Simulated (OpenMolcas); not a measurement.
**Pa⁴⁺ among point charges: CASSCF and CASPT2 levels and susceptibility**

Aim: the splitting of the states of Pa⁴⁺ in the field of 6 point charges, its lowest levels with spin-orbit coupling and its magnetic susceptibility.

The numbers are computed with OpenMolcas 26.06 (state-averaged CASSCF and CASPT2, spin-orbit coupling by RASSI with atomic mean-field integrals), except any that are marked as measured or tabulated.

## 1. What is computed

* Species: Pa⁴⁺ (protactinium, Z = 91, 87 electrons)
* Basis: ANO-RCC-VDZP [8s7p5d3f1g], 84 functions
* Scalar Hamiltonian: DKH2, point nucleus
* Inactive shells: 1s 2s 2p 3s 3p 3d 4s 4p 4d 4f 5s 5p 5d 6s 6p
* Active space: 1 electron in 7 orbitals (5f)
* Some configurations of this space: 5f
* Orbitals: optimised for the highest spin of each parity, averaged over all roots

The outer shells:

5f
```
5f [↑ ][  ][  ][  ][  ][  ][  ]
```

The ion sits among 6 point charges of -1 e arranged as an octahedron (Oh), 2.74 Å from the ion.

Each step is its own input file, run in one work folder so that later steps find the files of earlier ones. Labels, J, g values, rates, χT and fits are worked out afterwards by a script from the matrices that RASSI stores. The input lists half of the charges; inversion (Group=XYZ) makes the rest.

## 2. GATEWAY and SEWARD: basis and integrals

Input file a.inp:

```
&GATEWAY
Coord
1

Pa 0.0 0.0 0.0
Basis=ANO-RCC-VDZP
Group=XYZ
NoMove
AngMom=0.0 0.0 0.0
AMFI
XField
3 Angstrom 0
2.740000 0.000000 0.000000 -1.000000
0.000000 2.740000 0.000000 -1.000000
0.000000 0.000000 2.740000 -1.000000
&SEWARD
```

Run with:

```
$ OMP_NUM_THREADS=1 MOLCAS_MEM=2252 MOLCAS_PROJECT=a pymolcas a.inp > a.log
```

Output:

```text
Basis set label: PA.ANO-RCC...8S7P5D3F1G.

      Electronic valence basis set:
      ------------------
      Associated Effective Charge  91.000000 au
      Associated Actual Charge     91.000000 au
      Nuclear Model: Point charge

      Shell  nPrim  nBasis  Cartesian Spherical Contaminant
         s      27       8        X
         p      24       7        X
         d      18       5                 X
         f      14       3                 X
         g       6       1                 X
                  Relativistic Douglas-Kroll-Hess integrals:
                    - DKH order of Hamiltonian: 2
                    - DKH order of Properties : 0
                  Atomic mean-field integrals
```

## 3. CASSCF: doublets of odd parity, 7 roots

Input file a.inp:

```
&RASSCF
FileOrb=start.orb
Symmetry=2
Spin=2
nActEl=1 0 0
Inactive=21 22
Ras2=0 7
CIRoot=7 7 1
SDav=7
CIMx=300
Iter=120 100
PrWF=0.3
OrbListing=Nothing
MaxOrb=0
>>> COPY $Project.JobIph JOB001
```

start.orb holds the contracted functions of the basis, ordered by shell, or the orbitals of the step before.

Output:

```text
Wave function specifications:
      -----------------------------

      Number of closed shell electrons          86
      Number of electrons in active shells       1
      Max number of holes in RAS1 space          0
      Max nr of electrons in RAS3 space          0
      Number of inactive orbitals               43
      Number of active orbitals                  7
      Number of secondary orbitals              34
      Spin quantum number                      0.5
      State symmetry                             2
Orbital specifications:
      -----------------------

      Symmetry species                           1   2
                                                ag  au
      Frozen orbitals                            0   0
      Inactive orbitals                         21  22
      Active orbitals                            0   7
      RAS1 orbitals                              0   0
      RAS2 orbitals                              0   7
      RAS3 orbitals                              0   0
      Secondary orbitals                        21  13
      Deleted orbitals                           0   0
      Number of basis functions                 42  42
      Number of CSFs                             7
      Number of root(s) required                 7
      Iter CI   SX   CI       RASSCF       Energy    max ROT     max BLB   max BLB  Level Ln srch  Step   QN
          iter iter root      energy       change     param      element    value   shift minimum  type update
 Nr of preliminary CI iterations:   1
      Total energies have been shifted. Add               -27000.00 au
        1   1    6    0  -179.96990294    0.00E+00  -1.64E-01*  21  31 2  2.12E-01*  0.12   0.00    SX    NO
        2   1    6    0  -180.05677536   -8.69E-02*  3.67E-02   17  30 1  6.13E-02*  0.27   0.00    SX    NO
        3   1    6    0  -180.06123576   -4.46E-03*  7.56E-03   21  31 2  1.13E-02*  0.24   0.00    SX    NO
        4   1    5    0  -180.06150754   -2.72E-04*  2.59E-03   16  29 1  3.54E-03*  0.24   0.00    SX    NO
        5   1    5    0  -180.06152591   -1.84E-05*  3.25E-04   22  32 2  7.43E-04*  0.24   0.86    QN   YES
        6   1    4    0  -180.06152725   -1.35E-06* -6.46E-05   22  32 2  1.53E-04*  0.24   1.17    QN   YES
        7   1    4    0  -180.06152732   -6.86E-08*  2.74E-05   22  26 2  5.48E-05   0.24   1.17    QN   YES
        8   1    3    0  -180.06152733   -5.92E-09   1.05E-05   22  26 2  1.55E-05   0.24   1.34    QN   YES
      Convergence after  8 iterations
        9   1    3    0  -180.06152733   -8.55E-10   1.05E-05   21  31 2 -3.74E-06   0.24   1.34    QN   YES
      Natural orbitals and occupation numbers for root  1
      sym 2:   0.000000   1.000000   0.000000  -0.000000   0.000000   0.000000   0.000000
      Natural orbitals and occupation numbers for root  2
      sym 2:   0.000000  -0.000000  -0.000000  -0.000000   1.000000   0.000000  -0.000000
      Natural orbitals and occupation numbers for root  3
      sym 2:   0.000000  -0.000000   0.000000  -0.000000   1.000000  -0.000000   0.000000
::    RASSCF root number  1 Total energy: -27180.06440882
::    RASSCF root number  2 Total energy: -27180.06221584
::    RASSCF root number  3 Total energy: -27180.06221584
::    RASSCF root number  4 Total energy: -27180.06221584
::    RASSCF root number  5 Total energy: -27180.05987833
::    RASSCF root number  6 Total energy: -27180.05987833
::    RASSCF root number  7 Total energy: -27180.05987833
```

## 4. State interaction with spin-orbit coupling

Input file a.inp:

```
&RASSI
NrOfJobIphs=1 7
1 2 3 4 5 6 7
IphNames
JOB001
EJob
SpinOrbit
DIPRint=1.0
SOCoupling=1000.0
Subsets=2
Property=9
'ANGMOM' 1 'ANGMOM' 2 'ANGMOM' 3 'MLTPL  1' 1 'MLTPL  1' 2 'MLTPL  1' 3
'AMFI' 1 'AMFI' 2 'AMFI' 3
SOProperty=3
'ANGMOM' 1 'ANGMOM' 2 'ANGMOM' 3
```

Output:

```text
SPIN-FREE ENERGIES:
  (Shifted by EMIN (a.u.) =     -27180.0644088222)

 SF State       Relative EMIN(au)   Rel lowest level(eV)    D:o, cm**(-1)      L_eff

     1             0.0000000000        0.0000000000              0.0000         3.0
     2             0.0021929859        0.0596741863            481.3048         3.0
     3             0.0021929859        0.0596741863            481.3048         3.0
     4             0.0021929859        0.0596741863            481.3048         3.0
     5             0.0045304954        0.1232810592            994.3288         3.0
     6             0.0045304954        0.1232810592            994.3288         3.0
     7             0.0045304954        0.1232810592            994.3288         3.0
     Dipole printing threshold changed to   1.00000000E+00
Eigenvalues of complex Hamiltonian:
   -----------------------------------
  (Shifted by EMIN (a.u.) =     -27180.0644088222)

 SO State       Relative EMIN(au)   Rel lowest level(eV)    D:o, cm**(-1)     J-value

     1            -0.0153702817        0.0000000000              0.0000         2.0
     2            -0.0153702817        0.0000000000              0.0000         2.0
     3            -0.0130399552        0.0634114146            511.4476         2.4
     4            -0.0130399552        0.0634114146            511.4476         2.4
     5            -0.0130399552        0.0634114137            511.4475         1.4
     6            -0.0130399552        0.0634114137            511.4475         1.4
     7             0.0134075990        0.7830860274           6316.0148         2.8
     8             0.0134075990        0.7830860274           6316.0148         2.8
     9             0.0155736052        0.8420260601           6791.3982         2.5
    10             0.0155736052        0.8420260601           6791.3982         2.5
    11             0.0155736053        0.8420260607           6791.3982         3.1
    12             0.0155736053        0.8420260607           6791.3982         3.1
    13             0.0170658264        0.8826314669           7118.9029         2.8
    14             0.0170658264        0.8826314669           7118.9029         2.8
Weights of the five most important spin-orbit-free states for each spin-orbit state.

 SO State  Total energy (au)           Spin-free states, spin, and weights
 -------------------------------------------------------------------------------------------------------
    1        -0.015370       1 0.5  0.4659    3 0.5  0.1780    4 0.5  0.1780    2 0.5  0.1780    5 0.5  0.0000
    2        -0.015370       1 0.5  0.4659    3 0.5  0.1780    4 0.5  0.1780    2 0.5  0.1780    5 0.5  0.0000
    3        -0.013040       7 0.5  0.3979    3 0.5  0.2218    4 0.5  0.1680    5 0.5  0.1418    6 0.5  0.0653
    4        -0.013040       7 0.5  0.3979    3 0.5  0.2218    4 0.5  0.1680    5 0.5  0.1419    6 0.5  0.0652
    5        -0.013040       6 0.5  0.3381    5 0.5  0.2615    2 0.5  0.2581    4 0.5  0.0953    3 0.5  0.0416
    6        -0.013040       6 0.5  0.3381    5 0.5  0.2615    2 0.5  0.2581    4 0.5  0.0953    3 0.5  0.0416
    7         0.013408       1 0.5  0.5341    2 0.5  0.1553    4 0.5  0.1553    3 0.5  0.1553    5 0.5  0.0000
    8         0.013408       1 0.5  0.5341    2 0.5  0.1553    4 0.5  0.1553    3 0.5  0.1553    5 0.5  0.0000
    9         0.015574       3 0.5  0.3509    7 0.5  0.2570    4 0.5  0.2420    5 0.5  0.1022    6 0.5  0.0358
   10         0.015574       3 0.5  0.3509    7 0.5  0.2570    4 0.5  0.2421    5 0.5  0.1022    6 0.5  0.0358
   11         0.015574       2 0.5  0.3912    6 0.5  0.2275    4 0.5  0.1613    5 0.5  0.1611    3 0.5  0.0525
   12         0.015574       2 0.5  0.3912    6 0.5  0.2275    4 0.5  0.1613    5 0.5  0.1611    3 0.5  0.0525
```

These steps: 2 s of run time, 1 thread, shared host.

States without spin-orbit coupling:

```tsv
state	degeneracy	E (cm-1)	free-ion L (%)
2A2	1	0	F (100)
2T2	3	481	F (100)
2T1	3	994	F (100)
```

With spin-orbit coupling:

| E (cm-1) | Degeneracy | Label | 2S+1 | J | abs mJ (%) | g |
| --- | --- | --- | --- | --- | --- | --- |
| 0.0 | 2 | Γ7 | 2 | 2.50 | 3/2 (83) | 1.37 1.37 1.37 |
| 511.4 | 4 | Γ8 | 2 | 2.50 | 1/2 (50) |  |
| 6316 | 2 | Γ7 | 2 | 3.50 | 5/2 (75) | 3.37 3.37 3.37 |
| 6791 | 4 | Γ8 | 2 | 3.50 | 3/2 (37) |  |
| 7119 | 2 | Γ6 | 2 | 3.50 | 1/2 (58) | 2.67 2.67 2.67 |

Principal g values are given for doublets only; a zero marks a field direction without first-order Zeeman splitting.

Powder χT (cm³ K/mol): 0.18 at 2 K, 0.18 at 5 K, 0.19 at 10 K, 0.21 at 20 K, 0.26 at 50 K, 0.34 at 100 K, 0.43 at 150 K, 0.50 at 200 K, 0.57 at 250 K, 0.62 at 300 K.

Stevens parameters of the J = 5/2 multiplet, 511 cm⁻¹ wide (cm⁻¹): B40 = 1.419e+00, B44 = 7.112e+00.

Orbitals of the lowest block (energies include the constant potential of the surroundings):

```tsv
shell	space	energy (hartree)	mean occupation	⟨r²⟩ (bohr²)
1s	inactive	-4149.7637	2.000	0.000241
2s	inactive	-780.3720	2.000	0.00396
2p	inactive	-657.0711	6.000	0.00350
3s	inactive	-199.6090	2.000	0.0258
3p	inactive	-164.6015	6.000	0.0273
3d	inactive	-131.0616	10.000	0.0230
4s	inactive	-52.3332	2.000	0.120
4p	inactive	-40.6365	6.000	0.138
4d	inactive	-27.8002	10.000	0.152
4f	inactive	-14.3439	14.000	0.153
5s	inactive	-12.2241	2.000	0.527
5p	inactive	-8.5028	6.000	0.658
5d	inactive	-4.1434	10.000	0.928
5f	RAS2		1.000	2.24
6s	inactive	-2.1926	2.000	2.54
6p	inactive	-1.1421	6.000	3.49
```

## 5. CASPT2: IPEA 0.25, imaginary shift 0.1 (closed shells correlated: 6s 6p)

Input file a.inp:

```
>>> COPY JOB001 $Project.JobIph
&CASPT2
Multistate=7 1 2 3 4 5 6 7
NoMult
Frozen=20 19
IPEA=0.25
Imaginary=0.1
MaxIter=60
WThr=0.0 0.3 0.05
PrWF=0.5
NoMix
```

Run with:

```
$ OMP_NUM_THREADS=1 MOLCAS_MEM=2252 MOLCAS_PROJECT=a pymolcas a.inp > a.log
```

Output:

```text
Orbital specifications:
      -----------------------

      Symmetry species                           1   2
                                                ag  au
      Frozen orbitals                           20  19
      Inactive orbitals                          1   3
      Active orbitals                            0   7
      Secondary orbitals                        21  13
      Deleted orbitals                           0   0
      Number of basis functions                 42  42
Type of calculation                        SS-CASPT2
      Fock operator                              state-specific
      IPEA shift                                 0.25
      Real shift                                 0.00
      Imaginary shift                            0.10
      The input orbitals will be transformed to quasi-canonical
Reference energy:      -27180.0644088222
      E2 (Non-variational):      -0.1517974235
      Shift correction:          -0.0001525827
      E2 (Variational):          -0.1519500062
      Total energy:          -27180.2163588284
      Residual norm:              0.0000000808
      Reference weight:           0.95566
      Contributions to the CASPT2 correlation energy
      Active & Virtual Only:          0.0000000000
      One Inactive Excited:          -0.0320138869
      Two Inactive Excited:          -0.1197835367
Reference energy:      -27180.0622158363
      E2 (Non-variational):      -0.1528452778
      Shift correction:          -0.0001597376
      E2 (Variational):          -0.1530050155
      Total energy:          -27180.2152208518
      Residual norm:              0.0000001057
      Reference weight:           0.95479
      Contributions to the CASPT2 correlation energy
      Active & Virtual Only:          0.0000000000
      One Inactive Excited:          -0.0330267508
      Two Inactive Excited:          -0.1198185270
::    CASPT2 Root  1     Total energy: -27180.21635883
::    CASPT2 Root  2     Total energy: -27180.21522085
::    CASPT2 Root  3     Total energy: -27180.21533231
::    CASPT2 Root  4     Total energy: -27180.21535870
::    CASPT2 Root  5     Total energy: -27180.21244695
::    CASPT2 Root  6     Total energy: -27180.21244711
::    CASPT2 Root  7     Total energy: -27180.21210543
```

This run took 1.5 s in all on 1 thread, shared host.

SS-CASPT2: lowest energy less the reference's lowest, -0.1520 hartree; reference weights 0.955 to 0.956.

Spin-free states, with their symmetry labels:

```tsv
state	degeneracy	E (cm-1)	free-ion L (%)
2A2	1	0	F (100)
2T2	3	232	F (100)
2T1	3	884	F (100)
```

With spin-orbit coupling:

```csv
E (cm-1),Degeneracy,Label,2S+1,J,abs mJ (%),g
0,2,Γ7,2,2.50,3/2 (83),1.40 1.40 1.40
480,4,Γ8,2,2.50,1/2 (50),
6340,2,Γ7,2,3.50,5/2 (75),3.40 3.40 3.40
6730,4,Γ8,2,3.50,3/2 (37),
7140,2,Γ6,2,3.50,1/2 (58),2.67 2.67 2.67
```

Powder χT (cm³ K/mol): 0.19 at 2 K, 0.19 at 5 K, 0.20 at 10 K, 0.22 at 20 K, 0.27 at 50 K, 0.36 at 100 K, 0.45 at 150 K, 0.52 at 200 K, 0.59 at 250 K, 0.64 at 300 K.

## 6. The methods side by side

A. CASSCF
B. SS-CASPT2, IPEA 0.25, imaginary shift 0.1 (closed shells correlated: 6s 6p)

```tsv
method	ground state	first state of that spin (cm-1)	first gap with spin-orbit (cm-1)	χT at 300 K
A	2A2	2T2 481.3	511.4	0.62
B	2A2	2T2 231.5	480.9	0.64
```

## 7. Outcome

| quantity | value |
| --- | --- |
| method | SS-CASPT2, IPEA 0.25, imaginary shift 0.1 (closed shells correlated: 6s 6p) |
| spin-free ground state | 2A2, 1-fold in its orbital part |
| first state of the same spin within the active space | 2T2 at 232 cm⁻¹ |
| lowest level | 2-fold Γ7, g = 1.40, 1.40, 1.40 |
| next level | 480.9 cm⁻¹ |
| χT at 300 K | 0.64 cm³ K/mol |
| effective moment at 300 K | 2.25 μB |

Cost by method:

```tsv
method	time of its own steps	time with the reference
A. CASSCF	2 s	2 s
B. SS-CASPT2, IPEA 0.25, imaginary shift 0.1, +6s 6p	1.5 s	3.4 s
```

Times are of one thread on a shared host.

What this shows: The spin-free ground state (2A2) comes to 100 % from free-ion F terms and keeps the highest spin of the shell. CASPT2 does not keep the components of a term degenerate, and the means are used. This is an electrostatic model: the charges have no orbitals.
